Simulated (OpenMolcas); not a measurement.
**Ir³⁺ among point charges: CASSCF and CASPT2 levels and susceptibility**

Aim: the splitting of the states of Ir³⁺ in the field of 6 point charges, its lowest levels with spin-orbit coupling and its magnetic susceptibility.

The numbers are computed with OpenMolcas 26.06 (state-averaged CASSCF and CASPT2, spin-orbit coupling by RASSI with atomic mean-field integrals), except any that are marked as measured or tabulated.

## (1) The system

* Species: Ir³⁺ (iridium, Z = 77, 74 electrons)
* Basis: ANO-RCC-VTZP [8s7p5d3f1g], 84 functions
* Scalar Hamiltonian: DKH2, point nucleus
* Inactive shells: 1s 2s 2p 3s 3p 3d 4s 4p 4d 4f 5s 5p
* Active space: 6 electrons in 5 orbitals (5d)
* Some configurations of this space: 5d6
* Orbitals: optimised for each spin and parity, averaged over all roots

The outer shells:

5d6
```
5d [↑↓][↑ ][↑ ][↑ ][↑ ]
```

The ion sits among 6 point charges of -1 e arranged as a trigonal antiprism (D3d), 2.08 Å from the ion, with a polar angle of 55.8° against the regular 54.74°.

The work runs as a chain of OpenMolcas steps in one folder; each step below is one input file. Labels, J, g values, rates, χT and fits are worked out afterwards by a script from the matrices that RASSI stores. The input lists half of the charges; inversion (Group=XYZ) makes the rest.

## (2) One- and two-electron integrals

Input file a.inp:

```
&GATEWAY
Coord
1

Ir 0.0 0.0 0.0
Basis=ANO-RCC-VTZP
Group=XYZ
NoMove
AngMom=0.0 0.0 0.0
AMFI
XField
3 Angstrom 0
0.000000 1.720946 1.168223 -1.000000
1.490383 -0.860473 1.168223 -1.000000
1.490383 0.860473 -1.168223 -1.000000
&SEWARD
```

Run with:

```console
OMP_NUM_THREADS=1 MOLCAS_MEM=1689 MOLCAS_PROJECT=a pymolcas a.inp > a.log
```

The log of the run:

```text
Basis set label: IR.ANO-RCC...8S7P5D3F1G.

      Electronic valence basis set:
      ------------------
      Associated Effective Charge  77.000000 au
      Associated Actual Charge     77.000000 au
      Nuclear Model: Point charge

      Shell  nPrim  nBasis  Cartesian Spherical Contaminant
         s      24       8        X
         p      21       7        X
         d      15       5                 X
         f      11       3                 X
         g       4       1                 X
                  Relativistic Douglas-Kroll-Hess integrals:
                    - DKH order of Hamiltonian: 2
                    - DKH order of Properties : 0
                  Atomic mean-field integrals
```

## (3) Reference wave functions, quintets of even parity, 5 roots

Input file a.inp:

```
&RASSCF
FileOrb=start.orb
Symmetry=1
Spin=5
nActEl=6 0 0
Inactive=15 19
Ras2=5 0
CIRoot=5 5 1
SDav=5
CIMx=300
Iter=120 100
PrWF=0.3
OrbListing=Nothing
MaxOrb=0
>>> COPY $Project.JobIph JOB001
```

start.orb holds the contracted functions of the basis, ordered by shell, or the orbitals of the step before.

The log of the run (excerpt; [...] marks lines left out):

```text
[...]
      Number of active orbitals                  5
[...]
      Spin quantum number                      2.0
[...]
      Active orbitals                            5   0
[...]
      Number of CSFs                             5
      Number of root(s) required                 5
[...]
      Convergence after 10 iterations
[...]
      Natural orbitals and occupation numbers for root  1
      sym 1:   1.000000   1.000000   2.000000   1.000000   1.000000
      Natural orbitals and occupation numbers for root  2
      sym 1:   1.000000   1.000000   1.000000   1.000000   2.000000
      Natural orbitals and occupation numbers for root  3
      sym 1:   2.000000   1.000000   1.000000   1.000000   1.000000
::    RASSCF root number  1 Total energy: -17813.37311786
::    RASSCF root number  2 Total energy: -17813.37125436
::    RASSCF root number  3 Total energy: -17813.37125436
::    RASSCF root number  4 Total energy: -17813.34857622
::    RASSCF root number  5 Total energy: -17813.34857622
```

## (4) Reference wave functions, triplets of even parity, 45 roots

Input file a.inp:

```
&RASSCF
FileOrb=start.orb
Symmetry=1
Spin=3
nActEl=6 0 0
Inactive=15 19
Ras2=5 0
CIRoot=45 45 1
SDav=45
CIMx=300
Iter=120 100
PrWF=0.3
OrbListing=Nothing
MaxOrb=0
>>> COPY $Project.JobIph JOB002
```

The log of the run (excerpt; [...] marks lines left out):

```text
[...]
      Number of active orbitals                  5
[...]
      Spin quantum number                      1.0
[...]
      Active orbitals                            5   0
[...]
      Number of CSFs                            45
      Number of root(s) required                45
[...]
      Convergence after  7 iterations
[...]
      Natural orbitals and occupation numbers for root  1
      sym 1:   1.899566   0.572915   1.477302   0.572919   1.477298
      Natural orbitals and occupation numbers for root  2
      sym 1:   1.896378   0.346774   1.680527   0.807160   1.269160
      Natural orbitals and occupation numbers for root  3
      sym 1:   1.265340   0.806588   1.685080   0.348100   1.894891
::    RASSCF root number  1 Total energy: -17813.30391822
::    RASSCF root number  2 Total energy: -17813.30381139
::    RASSCF root number  3 Total energy: -17813.30381139
[...]
::    RASSCF root number 27 Total energy: -17813.24829891
::    RASSCF root number 28 Total energy: -17813.24137292
::    RASSCF root number 29 Total energy: -17813.24137292
::    RASSCF root number 30 Total energy: -17813.24069429
```

## (5) Reference wave functions, singlets of even parity, 50 roots

Input file a.inp:

```
&RASSCF
FileOrb=start.orb
Symmetry=1
Spin=1
nActEl=6 0 0
Inactive=15 19
Ras2=5 0
CIRoot=50 50 1
SDav=50
CIMx=300
Iter=120 100
PrWF=0.3
OrbListing=Nothing
MaxOrb=0
>>> COPY $Project.JobIph JOB003
```

Run with:

```console
OMP_NUM_THREADS=1 MOLCAS_MEM=1689 MOLCAS_PROJECT=a pymolcas a.inp > a.log
```

The log of the run (excerpt; [...] marks lines left out):

```text
[...]
      Number of active orbitals                  5
[...]
      Spin quantum number                      0.0
[...]
      Active orbitals                            5   0
[...]
      Number of CSFs                            50
      Number of root(s) required                50
[...]
      Convergence after  7 iterations
[...]
      Natural orbitals and occupation numbers for root  1
      sym 1:   1.929017   1.929017   1.931023   0.105472   0.105472
      Natural orbitals and occupation numbers for root  2
      sym 1:   1.948806   1.473725   1.473725   0.551872   0.551871
      Natural orbitals and occupation numbers for root  3
      sym 1:   1.945964   1.713527   1.246153   0.771758   0.322598
::    RASSCF root number  1 Total energy: -17813.28265145
::    RASSCF root number  2 Total energy: -17813.26697454
::    RASSCF root number  3 Total energy: -17813.26619475
[...]
::    RASSCF root number 27 Total energy: -17813.19214148
::    RASSCF root number 28 Total energy: -17813.19214148
::    RASSCF root number 29 Total energy: -17813.18533507
::    RASSCF root number 30 Total energy: -17813.17892172
```

## (6) RASSI: spin-orbit coupling between the states

Input file a.inp:

```
&RASSI
NrOfJobIphs=3 5 45 50
1 2 3 4 5
1 2 3 4 5 6 7 8 9 10 11 12 13 14 15 16 17 18 19 20 21 22 23 24 25 26 27
28 29 30 31 32 33 34 35 36 37 38 39 40 41 42 43 44 45
1 2 3 4 5 6 7 8 9 10 11 12 13 14 15 16 17 18 19 20 21 22 23 24 25 26 27
28 29 30 31 32 33 34 35 36 37 38 39 40 41 42 43 44 45 46 47 48 49 50
IphNames
JOB001
JOB002
JOB003
EJob
SpinOrbit
DIPRint=1.0
SOCoupling=1000.0
Subsets=2
Property=9
'ANGMOM' 1 'ANGMOM' 2 'ANGMOM' 3 'MLTPL  1' 1 'MLTPL  1' 2 'MLTPL  1' 3
'AMFI' 1 'AMFI' 2 'AMFI' 3
SOProperty=3
'ANGMOM' 1 'ANGMOM' 2 'ANGMOM' 3
```

The log of the run:

```text
SPIN-FREE ENERGIES:
  (Shifted by EMIN (a.u.) =     -17813.3731178584)

 SF State       Relative EMIN(au)   Rel lowest level(eV)    D:o, cm**(-1)      L_eff

     1             0.0000000000        0.0000000000              0.0000         2.0
     2             0.0018634945        0.0507082675            408.9898         2.0
     3             0.0018634961        0.0507083122            408.9901         2.0
     4             0.0245416337        0.6678118750           5386.2660         2.0
     5             0.0245416361        0.6678119393           5386.2665         2.0
     6             0.0691996372        1.8830180570          15187.5649         4.1
     7             0.0693064649        1.8859249848          15211.0108         4.1
     8             0.0693064655        1.8859250020          15211.0110         4.1
     9             0.0782725177        2.1299037108          17178.8320         4.6
    10             0.0782725186        2.1299037349          17178.8322         4.6
    11             0.0792014325        2.1551807722          17382.7052         4.6
    12             0.0862094922        2.3458797890          18920.7965         4.4
    13             0.0862094931        2.3458798153          18920.7967         4.4
    14             0.0877076428        2.3866465446          19249.6026         4.4
    51             0.0904664039        2.4617162587          19855.0806         4.9
    15             0.0944562809        2.5702863434          20730.7574         4.1
    16             0.0947959484        2.5795291655          20805.3058         4.6
    17             0.0947959495        2.5795291952          20805.3061         4.6
    19             0.0967218455        2.6319354953          21227.9914         4.3
    18             0.0967218455        2.6319354953          21227.9914         4.3
    20             0.0986824995        2.6852876099          21658.3052         2.9
    21             0.0986825005        2.6852876378          21658.3054         2.9
    22             0.1002855737        2.7289094810          22010.1393         2.9
    52             0.1061433189        2.8883068479          23295.7658         5.4
    53             0.1069231112        2.9095260768          23466.9104         5.4
    54             0.1069231119        2.9095260958          23466.9106         5.4
    23             0.1107880832        3.0146973224          24315.1737         3.3
    24             0.1107880832        3.0146973224          24315.1737         3.3
    25             0.1109080774        3.0179625315          24341.5094         4.1
    26             0.1112678901        3.0277535346          24420.4792         3.2
    27             0.1116236021        3.0374329521          24498.5489         3.1
    28             0.1127567954        3.0682687125          24747.2561         4.2
    29             0.1127567974        3.0682687670          24747.2566         4.2
    30             0.1160581232        3.1581024182          25471.8138         4.2
    31             0.1160581243        3.1581024462          25471.8140         4.2
    55             0.1212718070        3.2999739801          26616.0851         5.9
    56             0.1215332139        3.3070872259          26673.4573         5.9
    57             0.1215332139        3.3070872259          26673.4573         5.9
    32             0.1248189463        3.3964965580          27394.5922         4.0
    58             0.1297021379        3.5293749725          28466.3289         4.7
Eigenvalues of complex Hamiltonian:
   -----------------------------------
  (Shifted by EMIN (a.u.) =     -17813.3731178584)

 SO State       Relative EMIN(au)   Rel lowest level(eV)    D:o, cm**(-1)     J-value

     1            -0.0296858205        0.0000000000              0.0000         3.8
     2            -0.0291766650        0.0138548253            111.7467         3.6
     3            -0.0291766644        0.0138548435            111.7468         3.6
     4            -0.0274997835        0.0594850968            479.7797         3.2
     5            -0.0274997835        0.0594850965            479.7797         3.2
     6            -0.0260068021        0.1001111895            807.4512         2.3
     7            -0.0260068020        0.1001111924            807.4512         2.3
     8            -0.0257303863        0.1076328479            868.1175         2.8
     9            -0.0253925126        0.1168268590            942.2722         2.9
    10            -0.0061988649        0.6391126188           5154.7909         1.9
    11            -0.0061988648        0.6391126218           5154.7909         1.9
    12            -0.0054679248        0.6590025130           5315.2137         1.8
    13            -0.0047131149        0.6795419358           5480.8753         2.4
    14            -0.0047131144        0.6795419497           5480.8755         2.4
    15            -0.0046624347        0.6809210158           5491.9984         2.2
    16             0.0105766253        1.0955969644           8836.5855         1.9
    17             0.0105766256        1.0955969728           8836.5855         1.9
    18             0.0127616646        1.1550549123           9316.1461         2.3
    19             0.0127616660        1.1550549507           9316.1465         2.3
    20             0.0132895355        1.1694190111           9432.0004         1.8
    21             0.0156057892        1.2324474838           9940.3593         2.4
    22             0.0202728139        1.3594436967          10964.6529         1.1
    23             0.0202728143        1.3594437082          10964.6530         1.1
    24             0.0214219186        1.3907124278          11216.8522         1.2
    25             0.0223714023        1.4165491959          11425.2398         0.7
    26             0.0350638549        1.7619284263          14210.9111         3.3
    27             0.0437179420        1.9974181340          16110.2637         3.5
    28             0.0437179426        1.9974181488          16110.2638         3.5
    29             0.0442416930        2.0116701222          16225.2138         2.9
    30             0.0447260530        2.0248502306          16331.5185         3.4
    31             0.0447260545        2.0248502702          16331.5188         3.4
    32             0.0550136206        2.3047892049          18589.3786         3.9
    33             0.0553648505        2.3143466577          18666.4647         3.4
    34             0.0553648511        2.3143466737          18666.4648         3.4
    35             0.0621947258        2.5001970324          20165.4490         4.0
    36             0.0621947260        2.5001970379          20165.4491         4.0
    37             0.0627550978        2.5154455326          20288.4365         3.3
    38             0.0627550984        2.5154455483          20288.4366         3.3
    39             0.0631031995        2.5249178625          20364.8360         3.6
    40             0.0638378927        2.5449098812          20526.0825         4.7
    41             0.0648430180        2.5722607354          20746.6820         4.1
Weights of the five most important spin-orbit-free states for each spin-orbit state.

 SO State  Total energy (au)           Spin-free states, spin, and weights
 -------------------------------------------------------------------------------------------------------
    1        -0.029686       1 2.0  0.4919    2 2.0  0.1668    3 2.0  0.1668   27 1.0  0.0367    4 2.0  0.0297
    2        -0.029177       1 2.0  0.4147    2 2.0  0.3062    3 2.0  0.0853    5 2.0  0.0604   27 1.0  0.0335
    3        -0.029177       1 2.0  0.4147    3 2.0  0.3062    2 2.0  0.0853    4 2.0  0.0604   27 1.0  0.0335
    4        -0.027500       3 2.0  0.2615    1 2.0  0.2571    2 2.0  0.1801    4 2.0  0.0918    5 2.0  0.0548
    5        -0.027500       2 2.0  0.2615    1 2.0  0.2571    3 2.0  0.1801    5 2.0  0.0918    4 2.0  0.0548
    6        -0.026007       3 2.0  0.2669    2 2.0  0.2574    1 2.0  0.1286    4 2.0  0.1163    5 2.0  0.0769
    7        -0.026007       2 2.0  0.2669    3 2.0  0.2574    1 2.0  0.1286    5 2.0  0.1163    4 2.0  0.0769
    8        -0.025730       3 2.0  0.3130    2 2.0  0.3130    5 2.0  0.1067    4 2.0  0.1067   11 1.0  0.0182
    9        -0.025393       3 2.0  0.2208    2 2.0  0.2208    5 2.0  0.1333    4 2.0  0.1333    1 2.0  0.0908
   10        -0.006199       1 2.0  0.4188    3 2.0  0.1876    2 2.0  0.1874    8 1.0  0.0462    7 1.0  0.0277
   11        -0.006199       1 2.0  0.4188    2 2.0  0.1876    3 2.0  0.1874    7 1.0  0.0462    8 1.0  0.0277
   12        -0.005468       3 2.0  0.3417    2 2.0  0.3417    1 2.0  0.1168    6 1.0  0.0594   22 1.0  0.0302
```

Time for these steps: 47 s (1 thread of AMD EPYC 7R43 (Zen 3), shared host).

Spin-free states, with their symmetry labels:

| state | degeneracy | E (cm-1) | free-ion L (%) |
| --- | --- | --- | --- |
| 5A1 | 1 | 0 | D (100) |
| 5E | 2 | 409 | D (100) |
| 5E | 2 | 5386 | D (100) |
| 3A2 | 1 | 15188 | H (60) |
| 3E | 2 | 15211 | H (61) |
| 3E | 2 | 17179 | H (72) |
| 3A1 | 1 | 17383 | H (71) |
| 3E | 2 | 18921 | H (66) |
| 3A2 | 1 | 19250 | H (67) |
| 1A1 | 1 | 19855 | G (48) |
| 3A1 | 1 | 20731 | G (73) |
| 3E | 2 | 20805 | H (64) |
| 3E | 2 | 21228 | G (64) |
| 3E | 2 | 21658 | P (57) |
| 3A2 | 1 | 22010 | P (54) |
| 1A2 | 1 | 23296 | I (68) |
| 1E | 2 | 23467 | I (65) |
| 3E | 2 | 24315 | F (72) |
| 3A2 | 1 | 24342 | H (45) |
| 3A1 | 1 | 24420 | F (73) |
| 3A2 | 1 | 24499 | F (95) |
| 3E | 2 | 24747 | H (42) |
| 3E | 2 | 25472 | G (71) |
| 1A1 | 1 | 26616 | I (95) |

With spin-orbit coupling:

```tsv
E (cm-1)	Degeneracy	Label	2S+1	g
0.0	1	A1	5	
111.7	2	E	5	0.00 0.00 3.51
479.8	2	E	5	0.00 0.00 3.14
807.5	2	E	5	0.00 0.00 7.97
868.1	1	A2	5	
942.3	1	A1	5	
5155	2	E	5	0.00 0.00 4.23
5315	1	A1	5	
5481	2	E	5	0.00 0.00 2.01
5492	1	A2	5	
8837	2	E	5	0.00 0.00 1.48
9316	2	E	5	0.00 0.00 0.25
9432	1	A1	5	
9940	1	A2	5	
10965	2	E	5	0.00 0.00 2.46
11217	1	A2	5	
11425	1	A1	5	
14211	1	A1	3	
16110	2	E	3	0.00 0.00 1.36
16225	1	A2	3	
16332	2	E	3	0.00 0.00 0.79
18589	1	A1	3	
18666	2	E	3	0.00 0.00 2.28
20165	2	E	3	0.00 0.00 1.10
```

The table of states holds 24 of 67 computed; the rest, higher up, is left out. Principal g values are given for doublets only; a zero marks a field direction without first-order Zeeman splitting.

Powder χT (cm³ K/mol): 0.12 at 2 K, 0.30 at 5 K, 0.61 at 10 K, 1.21 at 20 K, 2.75 at 50 K, 3.81 at 100 K, 4.19 at 150 K, 4.40 at 200 K, 4.54 at 250 K, 4.65 at 300 K.

(Part 1 of 2 ends here.)
